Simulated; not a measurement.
**H₂ on a Ti(001) slab cut from the P6_3/mmc phase: a line through an energy map**

Aim: follow the energy of H₂ on a Ti(001) slab cut from the P6_3/mmc phase (16 atoms of substrate and one adsorbate in a 2 × 2 cell) along one coordinate, height of the H2 axis above the plane of Ti13, with the other held at distance H17-H18 = 1.181 Å.

Computed with an electronic-structure code (DFT PBE, scalar-relativistic, plane waves, PAW, unless a step's input says otherwise).

12 further runs of the same task are left out: 12 set aside as unsound or not needed.

**1. The structure to begin with**

The structure is monoclinic, space group Cm (No. 8). Conventional cell: a = 10.179 Å, b = 5.877 Å, c = 24.905 Å, α = 90.00°, β = 90.00°, γ = 90.00°. Ti (site symmetry 1) has 9 Ti at 2.88 to 2.94 Å as nearest neighbours. Around Ti (site symmetry m) lie 9 Ti at 2.88 to 2.94 Å. Around Ti (site symmetry m) lie 12 Ti at 2.88 to 2.95 Å. Ti (site symmetry 1) has 12 Ti at 2.88 to 2.95 Å as nearest neighbours. Ti (site symmetry 1) has 12 Ti at 2.75 to 2.95 Å as nearest neighbours. Ti (site symmetry m) is surrounded by 12 Ti at 2.75 to 2.95 Å. Only part of the 13 independent sites is listed.

As a file:

```cif
data_structure
_symmetry_space_group_name_H-M 'Cm'
_symmetry_Int_Tables_number 8
_cell_length_a 10.1791
_cell_length_b 5.8769
_cell_length_c 24.9046
_cell_angle_alpha 90.000
_cell_angle_beta 90.000
_cell_angle_gamma 90.000
_cell_volume 1489.84
loop_
_atom_site_label
_atom_site_type_symbol
_atom_site_symmetry_multiplicity
_atom_site_Wyckoff_symbol
_atom_site_fract_x
_atom_site_fract_y
_atom_site_fract_z
_atom_site_occupancy
Ti1 Ti 4 b 0.08333 0.75000 0.16061 1
Ti2 Ti 2 a 0.33333 0.00000 0.16061 1
Ti3 Ti 2 a 0.33333 0.50000 0.16061 1
Ti4 Ti 2 a 0.16667 0.00000 0.25398 1
Ti5 Ti 4 b 0.41667 0.25000 0.25398 1
Ti6 Ti 2 a 0.16667 0.50000 0.25398 1
Ti7 Ti 4 b 0.08333 0.75000 0.35102 1
Ti8 Ti 2 a 0.33333 0.00000 0.35102 1
Ti9 Ti 2 a 0.33333 0.50000 0.35102 1
Ti10 Ti 2 a 0.16667 0.00000 0.43786 1
Ti11 Ti 4 b 0.41667 0.25000 0.43786 1
Ti12 Ti 2 a 0.16667 0.50000 0.43786 1
H1 H 4 b 0.00000 0.10048 0.46877 1
```

This is the geometry of the first run shown, built on a cell relaxed beforehand with the same method.

**2. Plan of the line**

Atoms count from 1 in the order of the input.

H2 lies flat over one site of a rigid substrate while its bond length and height are varied.

The axes are (1) distance H17-H18: 8 values from 0.650 to 2.650 Å; (2) height of the H2 axis above the plane of Ti13: 9 values from 0.45 to 3.60 Å.

Nothing else is relaxed. Points are written as (first, second).

**3. Point (1.181 Å, 0.77 Å)**

The cell repeats along c, and a dipole correction in the vacuum removes the field between the copies.

input.yaml

```yaml
crystal:
  lattice:
    - [5.8769161223, 0.0, 0.0]
    - [-2.9384580611, 5.0895586578, 0.0]
    - [0.0, 0.0, 24.904613375]
  atoms:
    - { symbol: Ti, position: [0.3333333333, 0.1666666667, 0.1606128126] }
    - { symbol: Ti, position: [0.3333333333, 0.6666666667, 0.1606128126] }
    - { symbol: Ti, position: [0.8333333333, 0.1666666667, 0.1606128126] }
    - { symbol: Ti, position: [0.8333333333, 0.6666666667, 0.1606128126] }
    - { symbol: Ti, position: [0.1666666667, 0.3333333333, 0.2539817387] }
    - { symbol: Ti, position: [0.1666666667, 0.8333333333, 0.2539817387] }
    - { symbol: Ti, position: [0.6666666667, 0.3333333333, 0.2539817387] }
    - { symbol: Ti, position: [0.6666666667, 0.8333333333, 0.2539817387] }
    - { symbol: Ti, position: [0.3333333333, 0.1666666667, 0.3510181661] }
    - { symbol: Ti, position: [0.3333333333, 0.6666666667, 0.3510181661] }
    - { symbol: Ti, position: [0.8333333333, 0.1666666667, 0.3510181661] }
    - { symbol: Ti, position: [0.8333333333, 0.6666666667, 0.3510181661] }
    - { symbol: Ti, position: [0.1666666667, 0.3333333333, 0.437855156] }
    - { symbol: Ti, position: [0.1666666667, 0.8333333333, 0.437855156] }
    - { symbol: Ti, position: [0.6666666667, 0.3333333333, 0.437855156] }
    - { symbol: Ti, position: [0.6666666667, 0.8333333333, 0.437855156] }
    - { symbol: H, position: [-0.1004778676, 0.0, 0.4687731224] }
    - { symbol: H, position: [0.1004778676, 0.0, 0.4687731224] }
basis:
  ecutwfc: 420
kpoints:
  mp_grid: { grid: [6, 6, 1] }
hamiltonian:
  xc: pbe
scf:
  occupations: { method: gaussian, width: 0.1 }
output:
  forces: true
  eigenvalues: true
efield:
  axis: 3
  dipole_correction: true
  ramp_width: 0.04
```

The run is started by

```
> dft run input.yaml --threads 4 --pin off --max-ram 12288MiB --backend cpu --events-out ev --progress --plain --runs-dir out
```

What it wrote (excerpt; [...] marks lines left out):

```text
Warning: RAYON_NUM_THREADS=4 ignored (pool sized by the plan → 4); use --threads N
[...]
Pseudopotentials: kind: paw
Pseudopotential: Ti, paw, valence charge 12, recommended cutoff 420 eV (normal), Ti.paw
Pseudopotential: H, paw, valence charge 1, recommended cutoff 420 eV (normal), H.paw
Functional definition: PBE
[...]
Crystal: 18 atoms, lattice volume = 744.920 Å³
Basis set: ecut = 420 eV, 14519 PW (Γ), exchange–correlation on 80×80×360 points (8 copies of the dense FFT grid, shifted against one another)
Bands: 117, of which v1, the nominal top of the filled ones, is band 97 counted from 1 (96 counted from 0)
Symmetry: 2 space group operations
Space group: Cm (ITA 8), of the structure as read, at distance tolerance 9.1e-5 Å
k-points: 13 of 36 (time reversal used)
[...]
SCF iter   1: F=—  HF=-40017.479680 eV  |F-HF|=—  |Δ(HF+E_count)|=         —  Δρ=9.99e-3  dr2=9.99e0  ethr=1.77e-3  p=0.045 e·Å  D=1.10e-2 V/Å  ΔV_dip=-0.27 eV  dr2_dipole=4.27e0  V_vac-E_F(+/−)=3.85/4.13 eV  ⟨swp⟩=9.4  Hψ=7190  notcnv=0
[...]
SCF iter  10: F=-40017.375714 eV  HF=-40017.375714 eV  |F-HF|=4.11e-8  |Δ(HF+E_count)|=   1.53e-7  Δρ=1.61e-6  dr2=2.49e-8  ethr=5.15e-11  p=0.038 e·Å  D=9.13e-3 V/Å  ΔV_dip=-0.23 eV  dr2_dipole=5.86e-10  V_vac-E_F(+/−)=4.26/4.49 eV  ⟨swp⟩=21.9  Hψ=6465  notcnv=0
[...]
SCF converged after 10 iterations
Free energy (F): -40017.375714 eV
[...]
E sigma→0 (E₀):  -40017.292579 eV
Entropy (-TS):   -0.166270 eV (-9.237 meV/atom)
Fermi energy:    2.409143 eV
Dipole field:    D = 0.009143 V/Å  (p = 0.037640 e·Å, saw-weighted, corrected)
Work function:   Φ+ = 4.2624 eV   Φ− = 4.4901 eV
Levels:          The Fermi level and band energies are counted from a zero that moves with the ramp; work functions are not
[...]
--- Forces (eV/Å), atoms counted from 1 ---
  atom   1  Ti     0.00458011    -0.00831749     0.61083854
  atom   2  Ti     0.00000000     0.00701389     0.62458464
  atom   3  Ti    -0.00458011    -0.00831749     0.61083854
  atom   4  Ti     0.00000000     0.00281394     0.61961104
  atom   5  Ti     0.00000000     0.01953003    -0.66963183
  atom   6  Ti     0.01295193    -0.00781821    -0.60854250
  atom   7  Ti    -0.00000000    -0.00042712    -0.62620744
  atom   8  Ti    -0.01295193    -0.00781821    -0.60854250
[...]
--- Band table (eV; the first three rows and the last of 13) ---
[...]
```

Wall time 55 s (4 threads of Arm Neoverse N1, shared host); peak memory 2.1 GiB.

Read from this run: work function 4.26 eV (top face), 4.49 eV (bottom face); dipole along +c 0.038 e·Å per cell.

**4. Grid point (1.181 Å, 1.41 Å)**

input.yaml, as its differences from that of step 3:

```diff
@@ -22,4 +22,4 @@
     - { symbol: Ti, position: [0.6666666667, 0.8333333333, 0.437855156] }
-    - { symbol: H, position: [-0.1004778676, 0.0, 0.4687731224] }
-    - { symbol: H, position: [0.1004778676, 0.0, 0.4687731224] }
+    - { symbol: H, position: [-0.1004778676, 0.0, 0.4944711725] }
+    - { symbol: H, position: [0.1004778676, 0.0, 0.4944711725] }
 basis:
```

The run is started by

```
> dft run input.yaml --threads 4 --pin off --max-ram 12288MiB --backend cpu --events-out ev --progress --plain --runs-dir out
```

What it wrote (excerpt; [...] marks lines left out):

```text
Warning: RAYON_NUM_THREADS=4 ignored (pool sized by the plan → 4); use --threads N
[...]
[... 4 set-up lines as earlier in the session ...]
[...]
Crystal: 18 atoms, lattice volume = 744.920 Å³
Basis set: ecut = 420 eV, 14519 PW (Γ), exchange–correlation on 80×80×360 points (8 copies of the dense FFT grid, shifted against one another)
Bands: 117, of which v1, the nominal top of the filled ones, is band 97 counted from 1 (96 counted from 0)
[... 2 set-up lines as earlier in the session ...]
k-points: 13 of 36 (time reversal used)
[...]
SCF converged after 10 iterations
Free energy (F): -40018.989987 eV
[...]
E sigma→0 (E₀):  -40018.906276 eV
Entropy (-TS):   -0.167422 eV (-9.301 meV/atom)
Fermi energy:    2.388971 eV
Dipole field:    D = 0.002866 V/Å  (p = 0.011799 e·Å, saw-weighted, corrected)
Work function:   Φ+ = 4.3932 eV   Φ− = 4.4646 eV
Levels:          The Fermi level and band energies are counted from a zero that moves with the ramp; work functions are not
[...]
--- Forces (eV/Å), atoms counted from 1 ---
  atom   1  Ti    -0.00248386    -0.01114029     0.59632727
  atom   2  Ti     0.00000000     0.00813700     0.60615845
  atom   3  Ti     0.00248386    -0.01114029     0.59632727
  atom   4  Ti     0.00000000     0.01827271     0.59681010
  atom   5  Ti    -0.00000000    -0.00873555    -0.62281206
  atom   6  Ti    -0.00394651     0.01020905    -0.58173011
  atom   7  Ti    -0.00000000    -0.00050916    -0.62132207
  atom   8  Ti     0.00394651     0.01020905    -0.58173011
[...]
--- Band table (eV; the first three rows and the last of 13) ---
[...]
```

Run time: 53 s. Hardware: 4 threads of Arm Neoverse N1, shared host; peak memory 2.1 GiB.

From the log: work function 4.39 eV (top face), 4.46 eV (bottom face); dipole along +c 0.012 e·Å per cell.

**5. The run at (1.181 Å, 1.73 Å)**

input.yaml, as its differences from that of step 4:

```diff
@@ -22,4 +22,4 @@
     - { symbol: Ti, position: [0.6666666667, 0.8333333333, 0.437855156] }
-    - { symbol: H, position: [-0.1004778676, 0.0, 0.4944711725] }
-    - { symbol: H, position: [0.1004778676, 0.0, 0.4944711725] }
+    - { symbol: H, position: [-0.1004778676, 0.0, 0.5073201975] }
+    - { symbol: H, position: [0.1004778676, 0.0, 0.5073201975] }
 basis:
```

The run is started by

```
> dft run input.yaml --threads 4 --pin off --max-ram 12288MiB --backend cpu --events-out ev --progress --plain --runs-dir out
```

What it wrote (excerpt; [...] marks lines left out):

```text
Warning: RAYON_NUM_THREADS=4 ignored (pool sized by the plan → 4); use --threads N
[...]
[... 4 set-up lines as earlier in the session ...]
[...]
Crystal: 18 atoms, lattice volume = 744.920 Å³
Basis set: ecut = 420 eV, 14519 PW (Γ), exchange–correlation on 80×80×360 points (8 copies of the dense FFT grid, shifted against one another)
Bands: 117, of which v1, the nominal top of the filled ones, is band 97 counted from 1 (96 counted from 0)
[... 2 set-up lines as earlier in the session ...]
k-points: 13 of 36 (time reversal used)
[...]
SCF converged after 10 iterations
Free energy (F): -40018.652088 eV
[...]
E sigma→0 (E₀):  -40018.568818 eV
Entropy (-TS):   -0.166540 eV (-9.252 meV/atom)
Fermi energy:    2.385010 eV
Dipole field:    D = 0.000444 V/Å  (p = 0.001828 e·Å, saw-weighted, corrected)
Work function:   Φ+ = 4.4453 eV   Φ− = 4.4564 eV
Levels:          The Fermi level and band energies are counted from a zero that moves with the ramp; work functions are not
[...]
--- Forces (eV/Å), atoms counted from 1 ---
  atom   1  Ti    -0.00249650    -0.00839316     0.59366328
  atom   2  Ti     0.00000000     0.01085826     0.59166938
  atom   3  Ti     0.00249650    -0.00839316     0.59366328
  atom   4  Ti     0.00000000     0.01850254     0.58551986
  atom   5  Ti    -0.00000000    -0.01354327    -0.60540788
  atom   6  Ti     0.00511379     0.00890789    -0.57071535
  atom   7  Ti    -0.00000000    -0.01016527    -0.59788046
  atom   8  Ti    -0.00511379     0.00890789    -0.57071535
[...]
--- Band table (eV; the first three rows and the last of 13) ---
[...]
```

Run time: 54 s. Hardware: 4 threads of Arm Neoverse N1, shared host; peak memory 2.2 GiB.

Read from this run: work function 4.45 eV.

**6. The run at (1.181 Å, 2.05 Å)**

input.yaml, as its differences from that of step 5:

```diff
@@ -22,4 +22,4 @@
     - { symbol: Ti, position: [0.6666666667, 0.8333333333, 0.437855156] }
-    - { symbol: H, position: [-0.1004778676, 0.0, 0.5073201975] }
-    - { symbol: H, position: [0.1004778676, 0.0, 0.5073201975] }
+    - { symbol: H, position: [-0.1004778676, 0.0, 0.5201692225] }
+    - { symbol: H, position: [0.1004778676, 0.0, 0.5201692225] }
 basis:
```

The run is started by

```
> dft run input.yaml --threads 4 --pin off --max-ram 12288MiB --backend cpu --events-out ev --progress --plain --runs-dir out
```

What it wrote (excerpt; [...] marks lines left out):

```text
Warning: RAYON_NUM_THREADS=4 ignored (pool sized by the plan → 4); use --threads N
[...]
[... 4 set-up lines as earlier in the session ...]
[...]
Crystal: 18 atoms, lattice volume = 744.920 Å³
Basis set: ecut = 420 eV, 14519 PW (Γ), exchange–correlation on 80×80×360 points (8 copies of the dense FFT grid, shifted against one another)
Bands: 117, of which v1, the nominal top of the filled ones, is band 97 counted from 1 (96 counted from 0)
[... 2 set-up lines as earlier in the session ...]
k-points: 13 of 36 (time reversal used)
[...]
SCF converged after 10 iterations
Free energy (F): -40018.141293 eV
[...]
E sigma→0 (E₀):  -40018.057309 eV
Entropy (-TS):   -0.167968 eV (-9.332 meV/atom)
Fermi energy:    2.412780 eV
Dipole field:    D = 0.002274 V/Å  (p = 0.009360 e·Å, saw-weighted, corrected)
Work function:   Φ+ = 4.3976 eV   Φ− = 4.4543 eV
Levels:          The Fermi level and band energies are counted from a zero that moves with the ramp; work functions are not
[...]
--- Forces (eV/Å), atoms counted from 1 ---
  atom   1  Ti    -0.00073303    -0.00480115     0.59289999
  atom   2  Ti     0.00000000     0.01116517     0.58320300
  atom   3  Ti     0.00073303    -0.00480115     0.59289999
  atom   4  Ti     0.00000000     0.01359760     0.58156893
  atom   5  Ti    -0.00000000    -0.00205961    -0.59558340
  atom   6  Ti     0.01912554    -0.00026694    -0.56716389
  atom   7  Ti    -0.00000000    -0.01368849    -0.57336013
  atom   8  Ti    -0.01912554    -0.00026694    -0.56716389
[...]
--- Band table (eV; the first three rows and the last of 13) ---
[...]
```

It took 52 s on 4 threads of Arm Neoverse N1, shared host; peak memory 2.1 GiB.

From the log: work function 4.40 eV (top face), 4.45 eV (bottom face); dipole along +c 0.009 e·Å per cell.

**7. Point (1.181 Å, 2.60 Å)**

input.yaml, as its differences from that of step 6:

```diff
@@ -22,4 +22,4 @@
     - { symbol: Ti, position: [0.6666666667, 0.8333333333, 0.437855156] }
-    - { symbol: H, position: [-0.1004778676, 0.0, 0.5201692225] }
-    - { symbol: H, position: [0.1004778676, 0.0, 0.5201692225] }
+    - { symbol: H, position: [-0.1004778676, 0.0, 0.5422534842] }
+    - { symbol: H, position: [0.1004778676, 0.0, 0.5422534842] }
 basis:
```

The run is started by

```
> dft run input.yaml --threads 4 --pin off --max-ram 12288MiB --backend cpu --events-out ev --progress --plain --runs-dir out
```

What it wrote (excerpt; [...] marks lines left out):

```text
[...]
SCF converged after 9 iterations
Free energy (F): -40017.571667 eV
[...]
E sigma→0 (E₀):  -40017.481491 eV
Entropy (-TS):   -0.180353 eV (-10.020 meV/atom)
Fermi energy:    2.466048 eV
Dipole field:    D = 0.007541 V/Å  (p = 0.031044 e·Å, saw-weighted, corrected)
Work function:   Φ+ = 4.2700 eV   Φ− = 4.4578 eV
Levels:          The Fermi level and band energies are counted from a zero that moves with the ramp; work functions are not
[...]
--- Forces (eV/Å), atoms counted from 1 ---
  atom   1  Ti    -0.00031544    -0.00066324     0.59350402
  atom   2  Ti     0.00000000     0.00417186     0.59500959
  atom   3  Ti     0.00031544    -0.00066324     0.59350402
  atom   4  Ti     0.00000000     0.00406051     0.58584807
  atom   5  Ti     0.00000000     0.01781639    -0.60494538
  atom   6  Ti     0.02519693    -0.00923610    -0.58938182
  atom   7  Ti    -0.00000000    -0.00696588    -0.56520100
  atom   8  Ti    -0.02519693    -0.00923610    -0.58938182
[...]
--- Band table (eV; the first three rows and the last of 13) ---
[...]
```

Run time: 52 s. Hardware: 4 threads of Arm Neoverse N1, shared host; peak memory 2.1 GiB.

This gives work function 4.27 eV (top face), 4.46 eV (bottom face); dipole along +c 0.031 e·Å per cell.

**8. Point (1.181 Å, 3.00 Å)**

input.yaml, as its differences from that of step 7:

```diff
@@ -22,4 +22,4 @@
     - { symbol: Ti, position: [0.6666666667, 0.8333333333, 0.437855156] }
-    - { symbol: H, position: [-0.1004778676, 0.0, 0.5422534842] }
-    - { symbol: H, position: [0.1004778676, 0.0, 0.5422534842] }
+    - { symbol: H, position: [-0.1004778676, 0.0, 0.5583147654] }
+    - { symbol: H, position: [0.1004778676, 0.0, 0.5583147654] }
 basis:
```

The run is started by

```
> dft run input.yaml --threads 4 --pin off --max-ram 12288MiB --backend cpu --events-out ev --progress --plain --runs-dir out
```

What it wrote (excerpt; [...] marks lines left out):

```text
[...]
SCF converged after 10 iterations
Free energy (F): -40017.447283 eV
[...]
E sigma→0 (E₀):  -40017.355338 eV
Entropy (-TS):   -0.183889 eV (-10.216 meV/atom)
Fermi energy:    2.470625 eV
Dipole field:    D = 0.008467 V/Å  (p = 0.034855 e·Å, saw-weighted, corrected)
Work function:   Φ+ = 4.2559 eV   Φ− = 4.4667 eV
Levels:          The Fermi level and band energies are counted from a zero that moves with the ramp; work functions are not
[...]
--- Forces (eV/Å), atoms counted from 1 ---
  atom   1  Ti     0.00202231     0.00105742     0.59473640
  atom   2  Ti     0.00000000     0.00102043     0.60156472
  atom   3  Ti    -0.00202231     0.00105742     0.59473640
  atom   4  Ti    -0.00000000    -0.00138394     0.59055928
  atom   5  Ti     0.00000000     0.01228293    -0.60739856
  atom   6  Ti     0.01527631    -0.00546465    -0.59908970
  atom   7  Ti    -0.00000000    -0.00387930    -0.57456563
  atom   8  Ti    -0.01527631    -0.00546465    -0.59908970
[...]
--- Band table (eV; the first three rows and the last of 13) ---
[...]
```

It took 54 s on 4 threads of Arm Neoverse N1, shared host; peak memory 2.1 GiB.

From the log: work function 4.26 eV (top face), 4.47 eV (bottom face); dipole along +c 0.035 e·Å per cell.

**9. Point (1.181 Å, 3.60 Å)**

input.yaml, as its differences from that of step 8:

```diff
@@ -22,4 +22,4 @@
     - { symbol: Ti, position: [0.6666666667, 0.8333333333, 0.437855156] }
-    - { symbol: H, position: [-0.1004778676, 0.0, 0.5583147654] }
-    - { symbol: H, position: [0.1004778676, 0.0, 0.5583147654] }
+    - { symbol: H, position: [-0.1004778676, 0.0, 0.5824066873] }
+    - { symbol: H, position: [0.1004778676, 0.0, 0.5824066873] }
 basis:
```

The run is started by

```
> dft run input.yaml --threads 4 --pin off --max-ram 12288MiB --backend cpu --events-out ev --progress --plain --runs-dir out
```

What it wrote (excerpt; [...] marks lines left out):

```text
[...]
SCF converged after 10 iterations
Free energy (F): -40017.412274 eV
[...]
E sigma→0 (E₀):  -40017.320309 eV
Entropy (-TS):   -0.183929 eV (-10.218 meV/atom)
Fermi energy:    2.439259 eV
Dipole field:    D = 0.006238 V/Å  (p = 0.025680 e·Å, saw-weighted, corrected)
Work function:   Φ+ = 4.3342 eV   Φ− = 4.4895 eV
Levels:          The Fermi level and band energies are counted from a zero that moves with the ramp; work functions are not
[...]
--- Forces (eV/Å), atoms counted from 1 ---
  atom   1  Ti     0.00134976     0.00054249     0.60204756
  atom   2  Ti     0.00000000     0.00025301     0.60521389
  atom   3  Ti    -0.00134976     0.00054249     0.60204756
  atom   4  Ti    -0.00000000    -0.00129451     0.60054004
  atom   5  Ti     0.00000000     0.00480519    -0.60656269
  atom   6  Ti     0.00579459    -0.00184184    -0.60336472
  atom   7  Ti    -0.00000000    -0.00158258    -0.59171435
  atom   8  Ti    -0.00579459    -0.00184184    -0.60336472
[...]
--- Band table (eV; the first three rows and the last of 13) ---
[...]
```

Run time: 71 s. Hardware: 4 threads of Arm Neoverse N1, shared host; peak memory 2.2 GiB.

This gives work function 4.33 eV (top face), 4.49 eV (bottom face); dipole along +c 0.026 e·Å per cell.

(Part 1 of 2 ends here.)
